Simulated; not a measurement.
# CH5NOSi: a spread of methods and bases

How do the results and run time of CH5NOSi respond when the settings are drawn wide?

The runs use an electronic-structure code, Gaussian basis; the settings change from run to run.

**1. The relaxed structure**

The geometry comes from an earlier relaxation with PBE0-D4 in a triple-zeta def2 set; it is a stationary point, not always the lowest conformer.

SMILES `O/C=N/[SiH3]`, 9 atoms, charge 0, spin multiplicity 1.

Atoms are counted from 1 here; the program's logs count them from 0.

Bond lengths: O1–C2 1.335 Å, O1–H5 0.969 Å, C2–N3 1.255 Å, C2–H6 1.096 Å, N3–Si4 1.727 Å, Si4–H7 1.494 Å, Si4–H8 1.484 Å, Si4–H9 1.484 Å. Angles: C2–O1–H5 106.6°, O1–C2–N3 123.3°, O1–C2–H6 109.7°, N3–C2–H6 126.9°, C2–N3–Si4 124.9°, N3–Si4–H7 112.0°, N3–Si4–H8 109.0°, N3–Si4–H9 109.0°, H7–Si4–H8 109.0°, H7–Si4–H9 109.0°, H8–Si4–H9 108.9°.

Geometry (Å):

```xyz
9
charge 0, multiplicity 1
O    -1.1054    2.1480    0.3030
C    -0.4086    1.0187    0.4525
N    -0.2587    0.1744   -0.4635
Si    0.6325   -1.2979   -0.3152
H    -1.4361    2.1514   -0.6077
H    -0.0091    0.9624    1.4716
H     1.2188   -1.4625    1.0493
H    -0.2741   -2.4404   -0.5918
H     1.7293   -1.3006   -1.3155
```

**2. BHLYP/cc-pVDZ**

Set apart from the defaults: high accuracy.

Input file in.yaml:

```yaml
crystal:
  periodic: [false, false, false]
  atoms:
    - {symbol: O, position_ang: [-1.105379, 2.148010, 0.303039]}
    - {symbol: C, position_ang: [-0.408628, 1.018712, 0.452541]}
    - {symbol: N, position_ang: [-0.258706, 0.174446, -0.463546]}
    - {symbol: Si, position_ang: [0.632496, -1.297917, -0.315172]}
    - {symbol: H, position_ang: [-1.436138, 2.151433, -0.607680]}
    - {symbol: H, position_ang: [-0.009095, 0.962445, 1.471645]}
    - {symbol: H, position_ang: [1.218822, -1.462490, 1.049311]}
    - {symbol: H, position_ang: [-0.274120, -2.440366, -0.591783]}
    - {symbol: H, position_ang: [1.729348, -1.300574, -1.315454]}
basis:
  gaussian: {orbitals: cc-pVDZ}
hamiltonian: {xc: {name: BHLYP}}
accuracy: high
output: {forces: true}
```

Launch:

```
$ dft run in.yaml --threads 2 --pin off --events-out ev --progress --plain --max-ram 4352MiB
```

Standard output, shortened:

```text
Functional definition: BHLYP
  name "BHLYP"
  cite "Becke, J. Chem. Phys. 98, 1372 (1993) doi:10.1063/1.464304"
  cite "Becke, Phys. Rev. A 38, 3098 (1988) doi:10.1103/PhysRevA.38.3098"
  cite "Lee, Yang & Parr, Phys. Rev. B 37, 785 (1988) doi:10.1103/PhysRevB.37.785"
[...]
2012 factors; integrals over basis functions are off by at most 4.0e-9 eV
[...]
mean field -12530.66087897 eV, -460.4932937150 hartree, gradient 5.5e-9 eV, S^2 0.000000; 0 other end points of the search recorded, 0 dependent functions left out
[...]
reference -12530.66090712 eV, -460.4932947497 hartree; 20, 20 occupied and 65, 65 virtual orbitals, 2012 factors
Total energy: -12530.66090712 eV, -460.4932947497 hartree
Atom 0 at    -1.105379     2.148010     0.303039 Å, force     0.010553    -0.173643    -0.245206 eV/Å
Atom 1 at    -0.408628     1.018712     0.452541 Å, force    -0.087863     0.076899    -0.116989 eV/Å
Atom 2 at    -0.258706     0.174446    -0.463546 Å, force    -0.282765     0.523505     0.041062 eV/Å
Atom 3 at     0.632496    -1.297917    -0.315172 Å, force     0.245725    -0.415262     0.026538 eV/Å
Atom 4 at    -1.436138     2.151433    -0.607680 Å, force     0.105411    -0.010027     0.275246 eV/Å
Atom 5 at    -0.009095     0.962445     1.471645 Å, force    -0.006364     0.020141     0.011757 eV/Å
Atom 6 at     1.218822    -1.462490     1.049311 Å, force     0.002734    -0.005621    -0.002043 eV/Å
Atom 7 at    -0.274120    -2.440366    -0.591783 Å, force     0.009714    -0.005988     0.003383 eV/Å
Atom 8 at     1.729348    -1.300574    -1.315454 Å, force     0.002856    -0.010003     0.006251 eV/Å
Dipole moment:    -0.028797     0.095181     0.070478 e Å
```

It took 6.5 s on 2 threads of Arm Neoverse V1, shared host; peak memory 0.28 GiB.

Largest force 0.596 eV/Å, dipole 0.59 D.

**3. HSE06/cc-pVTZ**

Options: coordinates scaled by 1.05, a grid of angular degree 47, D4 dispersion.

Input file in.yaml:

```yaml
crystal:
  periodic: [false, false, false]
  atoms:
    - {symbol: O, position_ang: [-1.160648, 2.255411, 0.318191]}
    - {symbol: C, position_ang: [-0.429059, 1.069648, 0.475168]}
    - {symbol: N, position_ang: [-0.271641, 0.183168, -0.486723]}
    - {symbol: Si, position_ang: [0.664120, -1.362813, -0.330931]}
    - {symbol: H, position_ang: [-1.507945, 2.259005, -0.638064]}
    - {symbol: H, position_ang: [-0.009550, 1.010567, 1.545227]}
    - {symbol: H, position_ang: [1.279763, -1.535615, 1.101777]}
    - {symbol: H, position_ang: [-0.287826, -2.562385, -0.621373]}
    - {symbol: H, position_ang: [1.815815, -1.365603, -1.381227]}
basis:
  gaussian: {orbitals: cc-pVTZ, final_grid: {core_spheres: 20, valence_spheres: 16, degree: 47}}
hamiltonian: {xc: {name: HSE06}, dispersion: d4}
```

Launched as before.

Standard output, shortened:

```text
Functional definition: HSE06
  name "HSE06"
  cite "Heyd, Scuseria & Ernzerhof, J. Chem. Phys. 118, 8207 (2003) doi:10.1063/1.1564060"
  cite "Krukau, Vydrov, Izmaylov & Scuseria, J. Chem. Phys. 125, 224106 (2006) doi:10.1063/1.2404663"
  cite "Heyd & Scuseria, J. Chem. Phys. 120, 7274 (2004) doi:10.1063/1.1668634"
  cite "Ernzerhof & Perdew, J. Chem. Phys. 109, 3313 (1998) doi:10.1063/1.476928"
  cite "Perdew, Burke & Ernzerhof, Phys. Rev. Lett. 77, 3865 (1996) doi:10.1103/PhysRevLett.77.3865"
  parent pbe
[...]
  # The whole range is PBE's own exchange, as in plane waves. The composition of these papers is wPBEh.
[...]
1102 factors; their error is unknown
102 factors; integrals over basis functions are off by at most 9.6e-7 eV
[...]
mean field -12525.72404169 eV, -460.3118682915 hartree, gradient 1.8e-5 eV, S^2 0.000000; 0 other end points of the search recorded, 0 dependent functions left out
reference -12525.72408214 eV, -460.3118697779 hartree; 20, 20 occupied and 174, 174 virtual orbitals, 1102 factors
Total energy: -12525.83959972 eV, -460.3161149708 hartree
```

Run time: 4.3 s. Hardware: 2 threads of Arm Neoverse V1, shared host; peak memory 0.33 GiB.

**4. revPBE0/def2-SVP**

Input file in.yaml:

```yaml
crystal:
  periodic: [false, false, false]
  atoms:
    - {symbol: O, position_ang: [-1.105379, 2.148010, 0.303039]}
    - {symbol: C, position_ang: [-0.408628, 1.018712, 0.452541]}
    - {symbol: N, position_ang: [-0.258706, 0.174446, -0.463546]}
    - {symbol: Si, position_ang: [0.632496, -1.297917, -0.315172]}
    - {symbol: H, position_ang: [-1.436138, 2.151433, -0.607680]}
    - {symbol: H, position_ang: [-0.009095, 0.962445, 1.471645]}
    - {symbol: H, position_ang: [1.218822, -1.462490, 1.049311]}
    - {symbol: H, position_ang: [-0.274120, -2.440366, -0.591783]}
    - {symbol: H, position_ang: [1.729348, -1.300574, -1.315454]}
basis:
  gaussian: {orbitals: def2-SVP}
hamiltonian: {xc: {name: revPBE0}}
output: {forces: true}
```

Launched as before.

Standard output, shortened:

```text
Functional definition: revPBE0
  name "revPBE0"
  cite "Zhang & Yang, Phys. Rev. Lett. 80, 890 (1998) doi:10.1103/PhysRevLett.80.890"
  cite "Adamo & Barone, J. Chem. Phys. 110, 6158 (1999) doi:10.1063/1.478522"
  cite "Perdew, Burke & Ernzerhof, Phys. Rev. Lett. 77, 3865 (1996) doi:10.1103/PhysRevLett.77.3865"
[...]
840 factors; integrals over basis functions are off by at most 1.2e-3 eV
[...]
mean field -12523.48008994 eV, -460.2294045855 hartree, gradient 1.3e-5 eV, S^2 0.000000; 0 other end points of the search recorded, 0 dependent functions left out
[...]
reference -12523.48012089 eV, -460.2294057229 hartree; 20, 20 occupied and 65, 65 virtual orbitals, 840 factors
Total energy: -12523.48012089 eV, -460.2294057229 hartree
Atom 0 at    -1.105379     2.148010     0.303039 Å, force     0.016593     0.057230     0.135644 eV/Å
Atom 1 at    -0.408628     1.018712     0.452541 Å, force    -0.280181     0.506037     0.026355 eV/Å
Atom 2 at    -0.258706     0.174446    -0.463546 Å, force    -0.113715    -0.050295    -0.395341 eV/Å
Atom 3 at     0.632496    -1.297917    -0.315172 Å, force     0.135775    -0.275913    -0.058625 eV/Å
Atom 4 at    -1.436138     2.151433    -0.607680 Å, force    -0.019849    -0.019173    -0.086140 eV/Å
Atom 5 at    -0.009095     0.962445     1.471645 Å, force     0.128331     0.002218     0.357047 eV/Å
Atom 6 at     1.218822    -1.462490     1.049311 Å, force     0.075888    -0.037906     0.149715 eV/Å
Atom 7 at    -0.274120    -2.440366    -0.591783 Å, force    -0.074900    -0.149904    -0.027140 eV/Å
Atom 8 at     1.729348    -1.300574    -1.315454 Å, force     0.132058    -0.032296    -0.101515 eV/Å
Dipole moment:    -0.035687     0.104190     0.065604 e Å
```

It took 1.6 s on 2 threads of Arm Neoverse V1, shared host.

Largest force 0.579 eV/Å, dipole 0.62 D.

**5. B3LYP5/6-31++G****

in.yaml, as its differences from that of step 4:

```diff
@@ -13,4 +13,3 @@
 basis:
-  gaussian: {orbitals: def2-SVP}
-hamiltonian: {xc: {name: revPBE0}}
-output: {forces: true}
+  gaussian: {orbitals: "6-31++G**"}
+hamiltonian: {xc: {name: B3LYP5}}
```

The command is unchanged.

Standard output, shortened:

```text
Functional definition: B3LYP5
  name "B3LYP5"
  cite "Stephens, Devlin, Chabalowski & Frisch, J. Phys. Chem. 98, 11623 (1994) doi:10.1021/j100096a001"
  cite "Becke, Phys. Rev. A 38, 3098 (1988) doi:10.1103/PhysRevA.38.3098"
  cite "Lee, Yang & Parr, Phys. Rev. B 37, 785 (1988) doi:10.1103/PhysRevB.37.785"
  cite "Vosko, Wilk & Nusair, Can. J. Phys. 58, 1200 (1980) doi:10.1139/p80-159"
[...]
1101 factors; their error is unknown
[...]
mean field -12529.62115237 eV, -460.4550844674 hartree, gradient 3.2e-5 eV, S^2 0.000000; 0 other end points of the search recorded, 0 dependent functions left out
reference -12529.62148122 eV, -460.4550965525 hartree; 20, 20 occupied and 90, 90 virtual orbitals, 1101 factors
Total energy: -12529.62148122 eV, -460.4550965525 hartree
```

Run time: 2.1 s. Hardware: 2 threads of Arm Neoverse V1, shared host.

**6. B2PLYP/6-31G**

in.yaml, as its differences from that of step 5:

```diff
@@ -13,3 +13,4 @@
 basis:
-  gaussian: {orbitals: "6-31++G**"}
-hamiltonian: {xc: {name: B3LYP5}}
+  gaussian: {orbitals: 6-31G}
+hamiltonian: {xc: {name: B2PLYP}}
+output: {forces: true}
```

Same command.

Standard output, shortened:

```text
Functional definition: B2PLYP
  name "B2PLYP"
  cite "Grimme, J. Chem. Phys. 124, 034108 (2006) doi:10.1063/1.2148954"
  cite "Becke, Phys. Rev. A 38, 3098 (1988) doi:10.1103/PhysRevA.38.3098"
  cite "Lee, Yang & Parr, Phys. Rev. B 37, 785 (1988) doi:10.1103/PhysRevB.37.785"
[...]
634 factors; integrals over basis functions are off by at most 2.6e-4 eV
[...]
mean field -12515.98134278 eV, -459.9538307103 hartree, gradient 8.7e-6 eV, S^2 0.000000; 0 other end points of the search recorded, 0 dependent functions left out
8 core orbitals not correlated: weight in the atoms' cores, before any rotation towards them, 1.000 or more for the frozen orbitals, at most 0.000 for the correlated occupied ones
reference -12515.98148271 eV, -459.9538358527 hartree; 12, 12 occupied and 30, 30 virtual orbitals, 634 factors
second order -13.04807408 eV of doubles, -0.00000000 eV of singles
[...]
Total energy: -12519.50446271 eV, -460.0833029799 hartree
Atom 0 at    -1.105379     2.148010     0.303039 Å, force    -0.662146     1.279563     0.182673 eV/Å
Atom 1 at    -0.408628     1.018712     0.452541 Å, force     0.733677    -0.187206     1.742397 eV/Å
Atom 2 at    -0.258706     0.174446    -0.463546 Å, force    -0.591883     0.365862    -1.064511 eV/Å
Atom 3 at     0.632496    -1.297917    -0.315172 Å, force     0.832738    -1.614621    -0.238045 eV/Å
Atom 4 at    -1.436138     2.151433    -0.607680 Å, force    -0.450893     0.363712    -0.676498 eV/Å
Atom 5 at    -0.009095     0.962445     1.471645 Å, force    -0.040605     0.033625    -0.061958 eV/Å
Atom 6 at     1.218822    -1.462490     1.049311 Å, force     0.111345    -0.011871     0.288973 eV/Å
Atom 7 at    -0.274120    -2.440366    -0.591783 Å, force    -0.128662    -0.206941    -0.027998 eV/Å
Atom 8 at     1.729348    -1.300574    -1.315454 Å, force     0.196428    -0.022123    -0.145033 eV/Å
Dipole moment:     0.059828    -0.066942     0.060498 e Å
```

It took 2.5 s on 2 threads of Arm Neoverse V1, shared host.

Largest force 1.900 eV/Å, dipole 0.52 D.

(Continued in part 2 of 2.)
